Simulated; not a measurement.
# CH12O13Si4: single points with varied inputs, part 2 of 2

Gaussian basis; the settings change from run to run. Earlier steps stand in the parts before.

### Step 8. PBE0-DH/6-31G*

This run has charge +1, multiplicity 2, high accuracy.

in.yaml reads:

```yaml
crystal:
  periodic: [false, false, false]
  atoms:
    - {symbol: C, position_ang: [-1.910782, 2.773819, 1.670734]}
    - {symbol: O, position_ang: [-0.625681, 2.196378, 1.627903]}
    - {symbol: Si, position_ang: [-0.219236, 0.961122, 0.675146]}
    - {symbol: O, position_ang: [-1.072028, -0.370281, 1.090874]}
    - {symbol: Si, position_ang: [-0.954806, -1.984829, 0.928601]}
    - {symbol: O, position_ang: [-2.411896, -2.657054, 1.146313]}
    - {symbol: O, position_ang: [0.069274, -2.601607, 2.052529]}
    - {symbol: O, position_ang: [-0.342238, -2.356634, -0.533279]}
    - {symbol: O, position_ang: [1.359317, 0.694612, 0.870464]}
    - {symbol: Si, position_ang: [2.532646, -0.386789, 0.504083]}
    - {symbol: O, position_ang: [2.104201, -1.168535, -0.873212]}
    - {symbol: O, position_ang: [2.694630, -1.469866, 1.690844]}
    - {symbol: O, position_ang: [3.930245, 0.389435, 0.239477]}
    - {symbol: O, position_ang: [-0.565729, 1.314495, -0.870025]}
    - {symbol: Si, position_ang: [-0.479503, 0.759950, -2.398607]}
    - {symbol: O, position_ang: [1.107182, 0.543700, -2.790864]}
    - {symbol: O, position_ang: [-1.267265, -0.638140, -2.554594]}
    - {symbol: O, position_ang: [-1.052540, 1.873279, -3.428914]}
    - {symbol: H, position_ang: [-1.880068, 3.616819, 2.362009]}
    - {symbol: H, position_ang: [-2.656077, 2.055601, 2.027917]}
    - {symbol: H, position_ang: [-2.214621, 3.139778, 0.684802]}
    - {symbol: H, position_ang: [-3.180356, -2.193926, 0.811665]}
    - {symbol: H, position_ang: [-0.273317, -2.700839, 2.942967]}
    - {symbol: H, position_ang: [0.601712, -2.138654, -0.687507]}
    - {symbol: H, position_ang: [1.944381, -0.604596, -1.653897]}
    - {symbol: H, position_ang: [1.898768, -1.950530, 1.961213]}
    - {symbol: H, position_ang: [4.317111, 0.880723, 0.964846]}
    - {symbol: H, position_ang: [1.589482, 1.311520, -3.103521]}
    - {symbol: H, position_ang: [-1.053088, -1.356765, -1.935132]}
    - {symbol: H, position_ang: [-1.989708, 2.067815, -3.422816]}
basis:
  gaussian: {orbitals: "6-31G*"}
total_charge: 1
magnetization: {spin_polarized: true, initial_magnetization: 1}
hamiltonian: {xc: {name: PBE0-DH}}
accuracy: high
```

On the command line:

```sh
dft run in.yaml --threads 11 --pin off --events-out ev --progress --plain --max-ram 120832MiB --backend cuda --devices 0, --max-vram 75GiB
```

Standard output, cut to the lines that bear on the results:

```text
Functional definition: PBE0-DH
  name "PBE0-DH"
  cite "Brémond & Adamo, J. Chem. Phys. 135, 024106 (2011) doi:10.1063/1.3604569"
  cite "Perdew, Burke & Ernzerhof, Phys. Rev. Lett. 77, 3865 (1996) doi:10.1103/PhysRevLett.77.3865"
[...]
7059 factors; integrals over basis functions are off by at most 9.6e-8 eV
[...]
mean field -59302.76265513 eV, -2179.3363307196 hartree, gradient 5.9e-8 eV, S^2 0.758211; 8 other end points of the search recorded, 0 dependent functions left out
34 core orbitals not correlated: weight in the atoms' cores, before any rotation towards them, 1.000 or more for the frozen orbitals, at most 0.000 for the correlated occupied ones
reference -59302.76265815 eV, -2179.3363308308 hartree; 55, 54 occupied and 221, 222 virtual orbitals, 7059 factors
second order -92.98436239 eV of doubles, -0.00000000 eV of singles
Total energy: -59314.38570345 eV, -2179.7634698672 hartree
```

Wall time 13 s (1 × H100 with 11 threads of AMD EPYC 7R13, shared host); peak host memory 3.6 GiB.

⟨S²⟩ 0.758.

### Step 9. B97M-V/pcseg-2

in.yaml, as its differences from that of step 8:

```diff
@@ -34,6 +34,4 @@
 basis:
-  gaussian: {orbitals: "6-31G*"}
-total_charge: 1
-magnetization: {spin_polarized: true, initial_magnetization: 1}
-hamiltonian: {xc: {name: PBE0-DH}}
-accuracy: high
+  gaussian: {orbitals: pcseg-2}
+hamiltonian: {xc: {name: B97M-V}}
+output: {forces: true}
```

The command is unchanged.

Standard output, cut to the lines that bear on the results:

```text
Functional definition: B97M-V
  name "B97M-V"
  cite "Mardirossian & Head-Gordon, J. Chem. Phys. 142, 074111 (2015) doi:10.1063/1.4907719"
  cite "Becke, J. Chem. Phys. 107, 8554 (1997) doi:10.1063/1.475007"
  cite "Vydrov & Van Voorhis, J. Chem. Phys. 133, 244103 (2010) doi:10.1063/1.3521275"
  # Of w^i u^j: cxij and so on, Table III.
[...]
  gx(w, u) = cx00 + cx01*u + cx02*u^2 + (cx10 + cx11*u)*w
  gss(w, u) = css00 + css02*u^2 + css10*w + (css32*w^3 + css42*w^4)*u^2
  gos(w, u) = cos00 + cos01*u + cos03*u^3 + cos10*w + cos32*w^3*u^2
[...]
      + integral(e_c_pw_mod_opposite_spin*gos(b97_w_opposite, b97_u_opposite)) + vv10(b, c)
3818 factors; their error is unknown
[...]
mean field -59375.74007674 eV, -2182.0182014981 hartree, gradient 4.8e-5 eV, S^2 0.000000; 0 other end points of the search recorded, 0 dependent functions left out
[...]
Atom 20 at    -2.214621     3.139778     0.684802 Å, force     0.048743    -0.074279     0.206683 eV/Å
Atom 21 at    -3.180356    -2.193926     0.811665 Å, force     0.215545    -0.117482     0.083218 eV/Å
Atom 22 at    -0.273317    -2.700839     2.942967 Å, force     0.082155     0.027225    -0.234506 eV/Å
Atom 23 at     0.601712    -2.138654    -0.687507 Å, force    -0.347779    -0.131166     0.046433 eV/Å
Atom 24 at     1.944381    -0.604596    -1.653897 Å, force     0.110067    -0.210662     0.263569 eV/Å
Atom 25 at     1.898768    -1.950530     1.961213 Å, force     0.266026     0.144198    -0.079077 eV/Å
Atom 26 at     4.317111     0.880723     0.964846 Å, force    -0.117682    -0.135084    -0.189658 eV/Å
Atom 27 at     1.589482     1.311520    -3.103521 Å, force    -0.132417    -0.191198     0.072077 eV/Å
Atom 28 at    -1.053088    -1.356765    -1.935132 Å, force    -0.076990     0.243124    -0.242182 eV/Å
Atom 29 at    -1.989708     2.067815    -3.422816 Å, force     0.254497    -0.058146     0.010506 eV/Å
Dipole moment:    -0.632681     0.610835     0.352394 e Å
```

Run time: 4.6 s. Hardware: 1 × H100 with 11 threads of AMD EPYC 7R13, shared host; peak host memory 1.5 GiB.

Largest force 0.375 eV/Å, dipole 4.55 D.

### Step 10. r2SCAN/6-31G

in.yaml, as its differences from that of step 9:

```diff
@@ -34,4 +34,3 @@
 basis:
-  gaussian: {orbitals: pcseg-2}
-hamiltonian: {xc: {name: B97M-V}}
-output: {forces: true}
+  gaussian: {orbitals: 6-31G}
+hamiltonian: {xc: {name: r2SCAN}}
```

On the command line:

```sh
dft run in.yaml --threads 11 --pin off --events-out ev --progress --plain --max-ram 120832MiB --backend cpu
```

Standard output:

```text
Functional definition: r2SCAN
  name "r2SCAN"
  cite "Furness, Kaplan, Ning, Perdew & Sun, J. Phys. Chem. Lett. 11, 8208 (2020) doi:10.1021/acs.jpclett.0c02405"
  cite "Furness, Kaplan, Ning, Perdew & Sun, J. Phys. Chem. Lett. 11, 9248 (2020) doi:10.1021/acs.jpclett.0c03077"
  parent r2scan
  parameter k0 = 0.174
  parameter k1 = 0.065
  parameter a1 = 4.9479
  exchange = r2scan_x(k0 = k0, k1 = k1, a1 = a1)
  correlation = r2scan_c
2742 factors; their error is unknown
mean field evaluation 1: about -59292.4567 eV, gradient 1.7e2 eV
mean field evaluation 2: about -59232.7034 eV, gradient 2.4e2 eV
mean field evaluation 4: about -59339.6845 eV, gradient 1.2e1 eV
mean field evaluation 8: about -59339.9410 eV, gradient 1.8e-1 eV
mean field evaluation 16: about -59339.6935 eV, gradient 2.3e-4 eV
mean field -59339.69351402 eV, -2180.6935147515 hartree, gradient 4.2e-5 eV, S^2 0.000000; 0 other end points of the search recorded, 0 dependent functions left out
reference -59339.69353204 eV, -2180.6935154135 hartree; 89, 89 occupied and 113, 113 virtual orbitals, 2742 factors
Total energy: -59339.69353204 eV, -2180.6935154135 hartree
```

Wall time 3.9 s (11 threads of AMD EPYC 7R13, shared host); peak memory 0.61 GiB.

### Step 11. All runs side by side

| level | charge | multiplicity | geometry | functions | energy (eV) | time |
| --- | --- | --- | --- | --- | --- | --- |
| CAM-B3LYP/6-31++G** | -1 | 2 | relaxed | 430 | -59369.938 | 11 s |
| revPBE0/STO-3G | 0 | 1 | relaxed | 118 | -58599.175 | 2.2 s |
| B97M-V/cc-pVTZ | 0 | 1 | relaxed | 724 | -59374.962 | 20 s |
| CAM-B3LYP/def2-TZVP | 0 | 1 | relaxed | 654 | -59386.070 | 3.2 s |
| rPW86-PBE/pcseg-2 | 0 | 3 | relaxed | 724 | -59469.927 | 47 s |
| wB97X-V/STO-3G | 0 | 1 | shaken | 118 | -58590.902 | 5.5 s |
| PBE0-DH/6-31G* | 1 | 2 | relaxed | 310 | -59314.386 | 13 s |
| B97M-V/pcseg-2 | 0 | 1 | relaxed | 724 | -59375.740 | 4.6 s |
| r2SCAN/6-31G | 0 | 1 | relaxed | 202 | -59339.694 | 3.9 s |

### Step 12. Results

This closing draws on all 2 parts.

```
                                         quantity                    value
                                             runs                        9
                                         quickest    revPBE0/STO-3G, 2.2 s
                                          slowest  rPW86-PBE/pcseg-2, 47 s
spread of total energies, same state and geometry                 786.9 eV
                  dipole, same state and geometry           3.73 to 4.90 D
```

In words: rPW86-PBE/pcseg-2 took 22 times as long as revPBE0/STO-3G. The jobs differ in tasks and options as well as level. Total energies at one charge and spin differ by 787 eV between levels, so only differences within one level mean anything. At the PBE0-D4/def2-TZVP geometry and in the same state, runs without warnings or point charges leave forces up to 3.45 eV/Å (revPBE0/STO-3G), against 16.8 eV/Å where the atoms were moved. At that geometry and state the dipole changes by 31 % between the lowest and highest value.
